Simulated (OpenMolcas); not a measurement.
# Rh³⁺ among point charges: CASSCF and CASPT2 levels and susceptibility, part 2 of 2

How does a field of 4 point charges split the states of Rh³⁺, and what χT follows?

OpenMolcas 26.06; ANO-RCC-VDZP, DKH2, active space 6 electrons in 5 orbitals (4d), orbitals: per spin and parity. Surroundings: 4 point charges of -2 e arranged as a tetrahedron (Td), 2.45 Å from the ion.

## Step 7: CASPT2: IPEA 0.25, imaginary shift 0.1 (closed shells correlated: 4s 4p)

a.inp

```
>>> COPY JOB001 $Project.JobIph
&CASPT2
Multistate=5 1 2 3 4 5
NoMult
Frozen=14
IPEA=0.25
Imaginary=0.1
MaxIter=60
WThr=0.0 0.3 0.05
PrWF=0.5
NoMix
>>> COPY JOB002 $Project.JobIph
&CASPT2
Multistate=45 1 2 3 4 5 6 7 8 9 10 11 12 13 14 15 16 17 18 19 20 21 22
23 24 25 26 27 28 29 30 31 32 33 34 35 36 37 38 39 40 41 42 43 44 45
NoMult
Frozen=14
IPEA=0.25
Imaginary=0.1
MaxIter=60
WThr=0.0 0.3 0.05
PrWF=0.5
NoMix
>>> COPY JOB003 $Project.JobIph
&CASPT2
Multistate=50 1 2 3 4 5 6 7 8 9 10 11 12 13 14 15 16 17 18 19 20 21 22
23 24 25 26 27 28 29 30 31 32 33 34 35 36 37 38 39 40 41 42 43 44 45 46
47 48 49 50
NoMult
Frozen=14
IPEA=0.25
Imaginary=0.1
MaxIter=60
WThr=0.0 0.3 0.05
PrWF=0.5
NoMix
```

The run is started by

```bash
OMP_NUM_THREADS=1 MOLCAS_MEM=1689 MOLCAS_PROJECT=a pymolcas a.inp > a.log
```

What it wrote:

```text
Orbital specifications:
      -----------------------

      Symmetry species                           1
                                                 a
      Frozen orbitals                           14
      Inactive orbitals                          4
      Active orbitals                            5
      Secondary orbitals                        20
      Deleted orbitals                           0
      Number of basis functions                 43
Type of calculation                        SS-CASPT2
      Fock operator                              state-specific
      IPEA shift                                 0.25
      Real shift                                 0.00
      Imaginary shift                            0.10
      The input orbitals will be transformed to quasi-canonical
Reference energy:       -4783.7153369255
      E2 (Non-variational):      -0.2761749999
      Shift correction:          -0.0001330952
      E2 (Variational):          -0.2763080951
      Total energy:           -4783.9916450206
      Residual norm:              0.0000002953
      Reference weight:           0.94566
      Contributions to the CASPT2 correlation energy
      Active & Virtual Only:         -0.0881610658
      One Inactive Excited:          -0.1287881204
      Two Inactive Excited:          -0.0592258137
Reference energy:       -4783.7153369255
      E2 (Non-variational):      -0.2761558107
      Shift correction:          -0.0001320656
      E2 (Variational):          -0.2762878762
      Total energy:           -4783.9916248017
      Residual norm:              0.0000002741
      Reference weight:           0.94570
      Contributions to the CASPT2 correlation energy
      Active & Virtual Only:         -0.0881406848
      One Inactive Excited:          -0.1287891874
      Two Inactive Excited:          -0.0592259385
::    CASPT2 Root  1     Total energy:  -4783.99164502
::    CASPT2 Root  2     Total energy:  -4783.99162480
::    CASPT2 Root  3     Total energy:  -4783.98524456
::    CASPT2 Root  4     Total energy:  -4783.98524466
::    CASPT2 Root  5     Total energy:  -4783.98459328
Orbital specifications:
      -----------------------

      Symmetry species                           1
                                                 a
      Frozen orbitals                           14
      Inactive orbitals                          4
      Active orbitals                            5
      Secondary orbitals                        20
      Deleted orbitals                           0
      Number of basis functions                 43
Type of calculation                        SS-CASPT2
      Fock operator                              state-specific
      IPEA shift                                 0.25
      Real shift                                 0.00
      Imaginary shift                            0.10
      The input orbitals will be transformed to quasi-canonical
Reference energy:       -4783.6298028956
      E2 (Non-variational):      -0.2795232602
      Shift correction:          -0.0001315254
      E2 (Variational):          -0.2796547855
      Total energy:           -4783.9094576811
      Residual norm:              0.0000000807
      Reference weight:           0.94525
      Contributions to the CASPT2 correlation energy
      Active & Virtual Only:         -0.0854219626
      One Inactive Excited:          -0.1380821762
      Two Inactive Excited:          -0.0560191213
Reference energy:       -4783.6298028956
      E2 (Non-variational):      -0.2795199094
      Shift correction:          -0.0001315368
      E2 (Variational):          -0.2796514463
      Total energy:           -4783.9094543419
      Residual norm:              0.0000000807
      Reference weight:           0.94525
      Contributions to the CASPT2 correlation energy
      Active & Virtual Only:         -0.0854273455
      One Inactive Excited:          -0.1380790328
      Two Inactive Excited:          -0.0560135312
::    CASPT2 Root  1     Total energy:  -4783.90945768
::    CASPT2 Root  2     Total energy:  -4783.90945434
::    CASPT2 Root  3     Total energy:  -4783.90945067
::    CASPT2 Root  4     Total energy:  -4783.90838995
::    CASPT2 Root  5     Total energy:  -4783.90825137
::    CASPT2 Root  6     Total energy:  -4783.90530075
::    CASPT2 Root  7     Total energy:  -4783.90509274
::    CASPT2 Root  8     Total energy:  -4783.90527336
::    CASPT2 Root  9     Total energy:  -4783.90527365
::    CASPT2 Root 10     Total energy:  -4783.90532168
::    CASPT2 Root 11     Total energy:  -4783.90516416
::    CASPT2 Root 12     Total energy:  -4783.90489551
::    CASPT2 Root 13     Total energy:  -4783.90500883
::    CASPT2 Root 14     Total energy:  -4783.90487580
::    CASPT2 Root 15     Total energy:  -4783.90147450
::    CASPT2 Root 16     Total energy:  -4783.89891294
::    CASPT2 Root 17     Total energy:  -4783.89889863
::    CASPT2 Root 18     Total energy:  -4783.89865773
::    CASPT2 Root 19     Total energy:  -4783.89282462
::    CASPT2 Root 20     Total energy:  -4783.89246107
::    CASPT2 Root 21     Total energy:  -4783.89286951
::    CASPT2 Root 22     Total energy:  -4783.89180579
::    CASPT2 Root 23     Total energy:  -4783.88838199
::    CASPT2 Root 24     Total energy:  -4783.88841567
::    CASPT2 Root 25     Total energy:  -4783.88890374
::    CASPT2 Root 26     Total energy:  -4783.88877512
::    CASPT2 Root 27     Total energy:  -4783.88869935
::    CASPT2 Root 28     Total energy:  -4783.88370945
::    CASPT2 Root 29     Total energy:  -4783.88374845
::    CASPT2 Root 30     Total energy:  -4783.88376454
Orbital specifications:
      -----------------------

      Symmetry species                           1
                                                 a
      Frozen orbitals                           14
      Inactive orbitals                          4
      Active orbitals                            5
      Secondary orbitals                        20
      Deleted orbitals                           0
      Number of basis functions                 43
Type of calculation                        SS-CASPT2
      Fock operator                              state-specific
      IPEA shift                                 0.25
      Real shift                                 0.00
      Imaginary shift                            0.10
      The input orbitals will be transformed to quasi-canonical
Reference energy:       -4783.5869481299
      E2 (Non-variational):      -0.2812850110
      Shift correction:          -0.0001343546
      E2 (Variational):          -0.2814193656
      Total energy:           -4783.8683674956
      Residual norm:              0.0000000610
      Reference weight:           0.94460
      Contributions to the CASPT2 correlation energy
      Active & Virtual Only:         -0.0838676520
      One Inactive Excited:          -0.1437040094
      Two Inactive Excited:          -0.0537133496
Reference energy:       -4783.5869481299
      E2 (Non-variational):      -0.2816305659
      Shift correction:          -0.0001346935
      E2 (Variational):          -0.2817652593
      Total energy:           -4783.8687133893
      Residual norm:              0.0000000604
      Reference weight:           0.94448
      Contributions to the CASPT2 correlation energy
      Active & Virtual Only:         -0.0839616659
      One Inactive Excited:          -0.1439016552
      Two Inactive Excited:          -0.0537672448
::    CASPT2 Root  1     Total energy:  -4783.86836750
::    CASPT2 Root  2     Total energy:  -4783.86871339
::    CASPT2 Root  3     Total energy:  -4783.86827741
::    CASPT2 Root  4     Total energy:  -4783.86786314
::    CASPT2 Root  5     Total energy:  -4783.86797570
::    CASPT2 Root  6     Total energy:  -4783.86682037
::    CASPT2 Root  7     Total energy:  -4783.86533122
::    CASPT2 Root  8     Total energy:  -4783.86521070
::    CASPT2 Root  9     Total energy:  -4783.86539480
::    CASPT2 Root 10     Total energy:  -4783.86460557
::    CASPT2 Root 11     Total energy:  -4783.86419724
::    CASPT2 Root 12     Total energy:  -4783.86455430
::    CASPT2 Root 13     Total energy:  -4783.86417472
::    CASPT2 Root 14     Total energy:  -4783.86295375
::    CASPT2 Root 15     Total energy:  -4783.86287867
::    CASPT2 Root 16     Total energy:  -4783.86265453
::    CASPT2 Root 17     Total energy:  -4783.85804656
::    CASPT2 Root 18     Total energy:  -4783.85793201
::    CASPT2 Root 19     Total energy:  -4783.85220418
::    CASPT2 Root 20     Total energy:  -4783.85266767
::    CASPT2 Root 21     Total energy:  -4783.85265290
::    CASPT2 Root 22     Total energy:  -4783.85084100
::    CASPT2 Root 23     Total energy:  -4783.84207764
::    CASPT2 Root 24     Total energy:  -4783.84546688
::    CASPT2 Root 25     Total energy:  -4783.84532908
::    CASPT2 Root 26     Total energy:  -4783.83794553
::    CASPT2 Root 27     Total energy:  -4783.83810251
::    CASPT2 Root 28     Total energy:  -4783.83794970
::    CASPT2 Root 29     Total energy:  -4783.81600067
::    CASPT2 Root 30     Total energy:  -4783.81597327
```

This run took 9.8 s in all on 1 thread of Arm Neoverse V1, shared host.

SS-CASPT2: lowest energy less the reference's lowest, -0.2763 hartree; reference weights 0.934 to 0.946.

Spin-free states, with their symmetry labels:

```csv
state,degeneracy,E (cm-1),free-ion L (%)
5E,2,0,D (100)
5T2,3,1450,D (100)
3T1,3,18037,H (91)
3E,2,18285,H (99)
3T1,3,18959,H (87)
3T2,3,18965,H (94)
3T1,3,19030,P (58)
3A2,1,19788,F (100)
3T2,3,20370,F (91)
3T1,3,21710,F (71)
3A1,1,21910,G (100)
3T1,3,22571,G (89)
3E,2,22658,G (98)
3T2,3,23680,G (96)
1E,2,27016,I (96)
1T2,3,27126,I (91)
1A2,1,27394,I (100)
3E,2,27567,D (99)
1T2,3,27725,I (69)
1A1,1,27880,I (75)
1T1,3,27945,I (80)
3T2,3,28210,D (99)
1T2,3,28270,G (61)
1E,2,29332,G (96)
```

With spin-orbit coupling:

```json
{"E (cm-1)": "0", "Degeneracy": "1", "Label": "A1", "2S+1": "5"}
{"E (cm-1)": "91", "Degeneracy": "3", "Label": "T1", "2S+1": "5"}
{"E (cm-1)": "170", "Degeneracy": "2", "Label": "E", "2S+1": "5"}
{"E (cm-1)": "410", "Degeneracy": "3", "Label": "T2", "2S+1": "5"}
{"E (cm-1)": "1210", "Degeneracy": "1", "Label": "A2", "2S+1": "5"}
{"E (cm-1)": "1960", "Degeneracy": "3", "Label": "T2", "2S+1": "5"}
{"E (cm-1)": "2510", "Degeneracy": "3", "Label": "T1", "2S+1": "5"}
{"E (cm-1)": "2940", "Degeneracy": "2", "Label": "E", "2S+1": "5"}
{"E (cm-1)": "3390", "Degeneracy": "3", "Label": "T2", "2S+1": "5"}
{"E (cm-1)": "3790", "Degeneracy": "3", "Label": "T1", "2S+1": "5"}
{"E (cm-1)": "4050", "Degeneracy": "1", "Label": "A1", "2S+1": "5"}
{"E (cm-1)": "17990", "Degeneracy": "3", "Label": "T2", "2S+1": "3"}
{"E (cm-1)": "18020", "Degeneracy": "2", "Label": "E", "2S+1": "3"}
{"E (cm-1)": "18410", "Degeneracy": "1", "Label": "A1", "2S+1": "3"}
{"E (cm-1)": "18490", "Degeneracy": "3", "Label": "T1", "2S+1": "3"}
{"E (cm-1)": "18600", "Degeneracy": "3", "Label": "T2", "2S+1": "3"}
{"E (cm-1)": "18770", "Degeneracy": "3", "Label": "T2", "2S+1": "3"}
{"E (cm-1)": "19000", "Degeneracy": "3", "Label": "T1", "2S+1": "3"}
{"E (cm-1)": "19100", "Degeneracy": "2", "Label": "E", "2S+1": "3"}
{"E (cm-1)": "19180", "Degeneracy": "2", "Label": "E", "2S+1": "3"}
{"E (cm-1)": "19240", "Degeneracy": "3", "Label": "T1", "2S+1": "3"}
{"E (cm-1)": "19340", "Degeneracy": "1", "Label": "A2", "2S+1": "3"}
{"E (cm-1)": "19380", "Degeneracy": "3", "Label": "T2", "2S+1": "3"}
{"E (cm-1)": "19640", "Degeneracy": "2", "Label": "E", "2S+1": "3"}
```

Powder χT (cm³ K/mol): 0.17 at 2 K, 0.42 at 5 K, 0.83 at 10 K, 1.66 at 20 K, 3.54 at 50 K, 4.55 at 100 K, 4.86 at 150 K, 5.00 at 200 K, 5.08 at 250 K, 5.14 at 300 K.

## Step 8: The methods side by side

A. CASSCF
B. SS-CASPT2, IPEA 0.25, imaginary shift 0.1 (closed shells correlated: 4s 4p)

```csv
method,ground state,first state of that spin (cm-1),first gap with spin-orbit (cm-1),χT at 300 K
A,5E,5T2 1460,92.5,5.14
B,5E,5T2 1450,91.1,5.14
```

## Step 9: Summary of results

What follows sums up all 2 parts.

| quantity | value |
| --- | --- |
| method | SS-CASPT2, IPEA 0.25, imaginary shift 0.1 (closed shells correlated: 4s 4p) |
| spin-free ground state | 5E, 2-fold in its orbital part |
| first state of the same spin within the active space | 5T2 at 1450 cm⁻¹ |
| lowest level | 1-fold A1 |
| next level | 91.1 cm⁻¹ |
| χT at 300 K | 5.14 cm³ K/mol |
| effective moment at 300 K | 6.41 μB |

Cost by method:

```csv
method,time of its own steps,time with the reference
A. CASSCF,25 s,25 s
"B. SS-CASPT2, IPEA 0.25, imaginary shift 0.1, +4s 4p",9.8 s,35 s
```

Times are of one thread on a shared host.

What this shows: The spin-free ground state (5E) comes to 100 % from free-ion D terms and keeps the highest spin of the shell. χT at 300 K is 5.14, against 3.01 cm³ K/mol for the spin alone, so orbital moment adds to it. An active space of the d shell alone favours high spin; real ions in strong fields can be low spin. CASPT2 does not keep the components of a term degenerate, and the means are used. An orbital doublet at a regular site is open to a Jahn-Teller distortion, which this geometry leaves out. The field of point charges can differ much from that of real complexes. Point charges carry no covalency, so the field is a model and not that of real ligands.
